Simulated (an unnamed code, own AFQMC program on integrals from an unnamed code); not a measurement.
# The zirconium atom (triplet): quantum Monte Carlo beside coupled cluster, def2-TZVP, part 2 of 2

unnamed code, Gaussian basis, and an in-house AFQMC program on its integrals; all values are calculated; def2-TZVP, frozen cores.

## Step 11: Full CI (quintet)

in.yaml reads:

```yaml
crystal:
  periodic: [false, false, false]
  atoms:
    - {symbol: Zr, position_ang: [0.000000, 0.000000, 0.000000]}
basis:
  gaussian: {orbitals: def2-TZVP}
magnetization: {spin_polarized: false, initial_magnetization: 4}
correlation: {method: fci, electrons: outside_noble_gas}
```

The run is started by

```sh
$ dft run in.yaml --threads 1 --pin off --events-out ev --progress --plain --max-ram 16896MiB --backend cuda --devices 0, --max-vram 18GiB
```

What it wrote, shortened:

```text
Functional definition: HF
  name "HF"
  cite "Fock, Z. Phys. 61, 126 (1930) doi:10.1007/BF01340294"
  parent pbe
[...]
358 factors; integrals over basis functions are off by at most 2.5e-8 eV
[...]
mean field -1263.66171844 eV, -46.4387116120 hartree, gradient 7.9e-6 eV, S^2 6.000000; 23 other end points of the search recorded, 0 dependent functions left out
[...]
determinant -1263.66171844 eV, -46.4387116120 hartree, with singles and doubles -1264.43377600 eV, -46.4670842041 hartree
determinant -1263.47008715 eV, -46.4316692918 hartree, with singles and doubles -1264.34684140 eV, -46.4638894165 hartree
determinant -1262.88089013 eV, -46.4100167010 hartree, with singles and doubles -1263.97829012 eV, -46.4503454065 hartree
determinant -1262.81709404 eV, -46.4076722377 hartree, with singles and doubles -1263.32722035 eV, -46.4264190338 hartree
determinant -1263.66171844 eV, -46.4387116120 hartree, with singles and doubles -1264.43567514 eV, -46.4671539962 hartree
determinant -1263.47008715 eV, -46.4316692918 hartree, with singles and doubles -1264.35206271 eV, -46.4640812959 hartree
determinant -1262.88089013 eV, -46.4100167010 hartree, with singles and doubles -1264.06826591 eV, -46.4536519561 hartree
determinant -1262.81709404 eV, -46.4076722377 hartree, with singles and doubles -1263.35129318 eV, -46.4273036943 hartree
4 core orbitals not correlated: weight in the atoms' cores, before any rotation towards them, 1.000 or more for the frozen orbitals, at most 0.000 for the correlated occupied ones
reference -1263.66171844 eV, -46.4387116120 hartree; 4, 0 occupied and 32, 36 virtual orbitals, 358 factors
state -1264.45077644 eV, -46.4677089588 hartree
Total energy: -1264.45077644 eV, -46.4677089588 hartree
```

Run time: 22 s. Hardware: 1 × NVIDIA H100 80GB HBM3 with 1 thread of AMD EPYC 7R13 (Zen 3), shared host; peak host memory 1.6 GiB.

From the report: 7,392 determinants, symmetry B2g.

## Step 12: CCSDT(Q) on UHF

in.yaml reads:

```yaml
crystal:
  periodic: [false, false, false]
  atoms:
    - {symbol: Zr, position_ang: [0.000000, 0.000000, 0.000000]}
basis:
  gaussian: {orbitals: def2-TZVP}
magnetization: {spin_polarized: true, initial_magnetization: 2}
correlation: {method: ccsdt_q, electrons: outside_noble_gas}
```

Same command.

What it wrote, shortened:

```text
Functional definition: HF
  name "HF"
  cite "Fock, Z. Phys. 61, 126 (1930) doi:10.1007/BF01340294"
  parent pbe
[...]
358 factors; integrals over basis functions are off by at most 2.5e-8 eV
[...]
mean field -1263.77018067 eV, -46.4426975253 hartree, gradient 1.8e-6 eV, S^2 2.014622; 28 other end points of the search recorded, 0 dependent functions left out
determinant -1263.77018067 eV, -46.4426975253 hartree, with singles and doubles -1265.20923665 eV, -46.4955818571 hartree
determinant -1263.58326381 eV, -46.4358284576 hartree, with singles and doubles -1265.09628365 eV, -46.4914309110 hartree
determinant -1263.23445961 eV, -46.4230101394 hartree, with singles and doubles -1264.65710627 eV, -46.4752914400 hartree
determinant -1263.23428249 eV, -46.4230036305 hartree, with singles and doubles -1264.65436114 eV, -46.4751905585 hartree
[...]
determinant -1261.04781637 eV, -46.3426524828 hartree, with singles and doubles -1262.36477194 eV, -46.3910497073 hartree
determinant -1260.75216813 eV, -46.3317876104 hartree, with singles and doubles -1261.70897714 eV, -46.3669496929 hartree
determinant -1263.77018067 eV, -46.4426975253 hartree, with singles and doubles -1265.19597447 eV, -46.4950944813 hartree
determinant -1263.58326381 eV, -46.4358284576 hartree, with singles and doubles -1265.09257080 eV, -46.4912944664 hartree
4 core orbitals not correlated: weight in the atoms' cores, before any rotation towards them, 0.999 or more for the frozen orbitals, at most 0.000 for the correlated occupied ones
reference -1263.77018067 eV, -46.4426975253 hartree; 3, 1 occupied and 33, 35 virtual orbitals, 358 factors
second order -1.05011127 eV of doubles, -0.00000000 eV of singles
cycle   1  -1.27495923 eV  change   -2.2e-1 eV  update   7.4e-2
[...]
cycle   7  -1.51619988 eV  change   -4.3e-9 eV  update   4.5e-7
perturbative correction -0.00193515 eV, -0.0000711155 hartree
Total energy: -1265.28831570 eV, -46.4984879586 hartree
```

Wall time 7 s (1 × NVIDIA H100 80GB HBM3 with 1 thread of AMD EPYC 7R13 (Zen 3), shared host); peak host memory 1.6 GiB.

From the report: ⟨S²⟩ of the determinant 2.015 (pure triplet: 2.00); correlation -1.5181 eV; T1 0.026; largest double amplitude 0.10.

## Step 13: Phaseless AFQMC, CISD trial on UHF

It reads the integrals that the CCSD(T) run on this determinant wrote.

The run is started by

```sh
$ afqmc ham --method phaseless --trial cisd --walkers 4000 --populations 20 --least-time 60 --time-step 0.005 --steps-per-block 50 --equilibration-blocks 40 --max-blocks 4000 --target-error 7e-05 --factor-cut 1e-05 --start spin_pure --seed 5525 --release-times 0.24,0.5,1,1.5 --release-step 0.02 --release-every 3 --taylor-order 6
```

What it wrote:

```text
orbitals 36  electrons 3 1  factors 242 of 242
reference energy -46.44269748 Eh
CCSD correlation -0.05239688 Eh in 12 cycles, weight of the determinant in the CISD state 0.9047
energy of the start -46.495073 Eh
 block  time / (1/Eh)  mean weight  energy / Eh
     1     0.250  0.9999  -46.495110
     2     0.500  1.0000  -46.495275
     3     0.750  1.0001  -46.495479
     4     1.000  1.0000  -46.495703
     5     1.250  1.0000  -46.495896
     6     1.500  1.0000  -46.496049
     7     1.750  1.0000  -46.496202
     8     2.000  1.0000  -46.496375
     9     2.250  1.0000  -46.496541
    10     2.500  1.0000  -46.496642
    11     2.750  1.0000  -46.496778
    13     3.250  0.9999  -46.496946
    15     3.750  1.0000  -46.497083
    17     4.250  1.0000  -46.497278
    19     4.750  1.0000  -46.497377
    21     5.250  0.9999  -46.497395
    23     5.750  1.0001  -46.497447
    25     6.250  1.0000  -46.497564
    27     6.750  0.9999  -46.497589
    29     7.250  0.9999  -46.497501
    31     7.750  0.9999  -46.497534
    33     8.250  1.0000  -46.497766
    35     8.750  1.0000  -46.497657
    37     9.250  1.0000  -46.497570
    39     9.750  0.9999  -46.497582
    41    10.250  1.0001  -46.497882
    43    10.750  1.0002  -46.497861
    45    11.250  1.0001  -46.497551
    47    11.750  0.9997  -46.497649
    49    12.250  0.9997  -46.497807
    51    12.750  1.0002  -46.497578
    53    13.250  1.0000  -46.497613
    55    13.750  0.9999  -46.497787
    57    14.250  1.0000  -46.497610
    59    14.750  1.0002  -46.497707
    61    15.250  1.0001  -46.497692
    63    15.750  1.0001  -46.497531
    65    16.250  1.0000  -46.497465
    67    16.750  0.9996  -46.497587
    69    17.250  0.9999  -46.497662
    71    17.750  1.0001  -46.497955
    73    18.250  1.0000  -46.497645
    75    18.750  1.0001  -46.497546
    77    19.250  0.9999  -46.497343
    79    19.750  1.0001  -46.497431
    81    20.250  1.0002  -46.497327
    83    20.750  0.9995  -46.496967
    85    21.250  0.9999  -46.497463
    87    21.750  1.0000  -46.497579
    89    22.250  1.0000  -46.497429
error from the spread of 20 populations
released: time / (1/Eh)  energy / Eh  error  mean overlap
  0.24  -46.497728  0.000107  0.9999
  0.50  -46.497716  0.000053  1.0015
  1.00  -46.497865  0.000050  1.0006
  1.50  -46.497880  0.000070  0.9995
energy -46.497562 +/- 0.000054 Eh
```

Energy -1265.2631 ± 0.0015 eV. Caveats: constraint bias not in the error.

## Step 14: Phaseless AFQMC, single-determinant trial on UHF

It reads the integrals that the CCSD(T) run on this determinant wrote.

The run is started by

```sh
$ afqmc ham --method phaseless --trial hf --walkers 4000 --populations 20 --least-time 40 --time-step 0.005 --steps-per-block 20 --equilibration-blocks 160 --max-blocks 4000 --target-error 0.00036 --factor-cut 1e-05 --start spin_pure --seed 8008 --taylor-order 6
```

What it wrote:

```text
orbitals 36  electrons 3 1  factors 242 of 242
reference energy -46.44269748 Eh
CCSD correlation -0.05239688 Eh in 12 cycles, weight of the determinant in the CISD state 0.9047
energy of the start -46.442764 Eh
 block  time / (1/Eh)  mean weight  energy / Eh
     1     0.100  1.0001  -46.447351
     2     0.200  1.0003  -46.451535
     3     0.300  1.0002  -46.455035
     4     0.400  1.0001  -46.458221
     5     0.500  1.0002  -46.460834
     6     0.600  1.0001  -46.463053
     7     0.700  1.0002  -46.465376
     8     0.800  1.0002  -46.467338
     9     0.900  1.0001  -46.469287
    10     1.000  1.0002  -46.471156
    17     1.700  1.0001  -46.479414
    25     2.500  1.0000  -46.484210
    33     3.300  1.0000  -46.487829
    41     4.100  0.9999  -46.490736
    49     4.900  0.9999  -46.491766
    57     5.700  1.0000  -46.493835
    65     6.500  0.9999  -46.494633
    73     7.300  1.0000  -46.493596
    81     8.100  1.0000  -46.495294
    89     8.900  0.9999  -46.493791
    97     9.700  1.0001  -46.493446
   105    10.500  1.0000  -46.494972
   113    11.300  0.9999  -46.494514
   121    12.100  1.0000  -46.495192
   129    12.900  0.9999  -46.492673
   137    13.700  0.9999  -46.494344
   145    14.500  1.0000  -46.495399
   153    15.300  0.9997  -46.494351
   161    16.100  1.0000  -46.493259
   169    16.900  0.9999  -46.494314
   177    17.700  1.0003  -46.493082
   185    18.500  0.9999  -46.492628
   193    19.300  0.9998  -46.492095
   201    20.100  0.9999  -46.493457
   209    20.900  0.9998  -46.493072
   217    21.700  0.9999  -46.493165
   225    22.500  1.0001  -46.491469
   233    23.300  0.9999  -46.492389
   241    24.100  1.0000  -46.492317
   249    24.900  1.0000  -46.492394
   257    25.700  0.9998  -46.492062
   265    26.500  1.0000  -46.493430
   273    27.300  0.9999  -46.491523
   281    28.100  1.0001  -46.492485
   289    28.900  1.0000  -46.490771
   297    29.700  1.0000  -46.491558
   305    30.500  1.0000  -46.490353
   313    31.300  0.9999  -46.491652
   321    32.100  0.9999  -46.492980
   329    32.900  1.0000  -46.491798
   337    33.700  1.0002  -46.494900
   345    34.500  1.0000  -46.492468
   353    35.300  1.0003  -46.494558
error from the spread of 20 populations
energy -46.492498 +/- 0.000532 Eh
```

Energy -1265.1253 ± 0.0145 eV. Caveats: constraint bias not in the error.

## Step 15: Free-projection AFQMC, CISD trial on UHF

It reads the integrals that the CCSD(T) run on this determinant wrote.

The run is started by

```sh
$ afqmc ham --method free --trial cisd --walkers 4000 --time-step 0.03 --max-blocks 4000 --target-error 0.00014 --factor-cut 1e-05 --seed 505 --times 0,0.3,0.6,1.2,1.8,2.4,3.6,4.8,6 --taylor-order 8
```

What it wrote:

```text
orbitals 36  electrons 3 1  factors 242 of 242
reference energy -46.44269748 Eh
CCSD correlation -0.05239688 Eh in 12 cycles, weight of the determinant in the CISD state 0.9047
repeat  energy at the last time / Eh  error
    10  -46.498191  0.000026
    20  -46.498236  0.000025
    30  -46.498225  0.000021
time / (1/Eh)  energy / Eh  error  mean overlap
  0.00  -46.495095  0.000001  1.1054
  0.30  -46.496044  0.000005  1.1048
  0.60  -46.496627  0.000007  1.1047
  1.20  -46.497247  0.000008  1.1055
  1.80  -46.497572  0.000009  1.1051
  2.40  -46.497764  0.000011  1.1067
  3.60  -46.498001  0.000011  1.1073
  4.80  -46.498134  0.000016  1.1102
  6.00  -46.498226  0.000020  1.1146
energy -46.498226 +/- 0.000020 Eh
```

Energy -1265.2812 ± 0.0006 eV. Caveats: remainder of the start not in the error.

## Step 16: AFQMC on the ladder

The full CI on restricted orbitals is not used as the yardstick for these unrestricted rows.

On the UHF determinant, counted from CCSDT(Q) (a yardstick, not exact):

```tsv
level	energy (eV)	from CCSDT(Q) (kJ/mol)	statistical error (kJ/mol)
HF	-1263.7702	+146.5	
MP2	-1264.8203	+45.2	
CCSD	-1265.1960	+8.9	
CCSD(T)	-1265.2559	+3.1	
CCSDT(Q)	-1265.2883	0.0	
Phaseless AFQMC, CISD trial, step 0.005, 4000 walkers	-1265.2631	+2.4	0.1
Phaseless AFQMC, single-determinant trial, step 0.005, 4000 walkers	-1265.1253	+15.7	1.4
Free-projection AFQMC, CISD trial, step 0.03, 4000 walkers	-1265.2812	+0.7	0.1
```

The functionals' totals stand on their own zeros and serve differences with other points: PBE -1276.228 eV; r2SCAN -1276.615 eV; PBE0 -1275.732 eV; B3LYP -1276.727 eV; wB97M-V -1273.967 eV; B2PLYP -1271.956 eV.

## Step 17: Results

The summary covers parts 1 to 2.

| quantity | value |
| --- | --- |
| CCSD(T) on UHF from CCSDT(Q) | +3.1 kJ/mol |
| Phaseless AFQMC, CISD trial on UHF from CCSDT(Q) | +2.4 ± 0.1 kJ/mol |
| Phaseless AFQMC, single-determinant trial on UHF from CCSDT(Q) | +15.7 ± 1.4 kJ/mol |
| Free-projection AFQMC, CISD trial on UHF from CCSDT(Q) | +0.7 ± 0.1 kJ/mol |

**Reading.** On UHF the phaseless walk with the CISD trial lies +2.4 kJ/mol from CCSDT(Q), 17 times its error bar. A single-determinant trial moves the result by +13.3 kJ/mol. Free projection has no constraint; at the last time it gives +0.7 ± 0.1 kJ/mol, and from a start that isn't spin pure other spins can mix in. Error bars are statistical and leave out the constraint, the time step and what remains of the start. Zr carries a core potential, and spin-orbit coupling is left out.
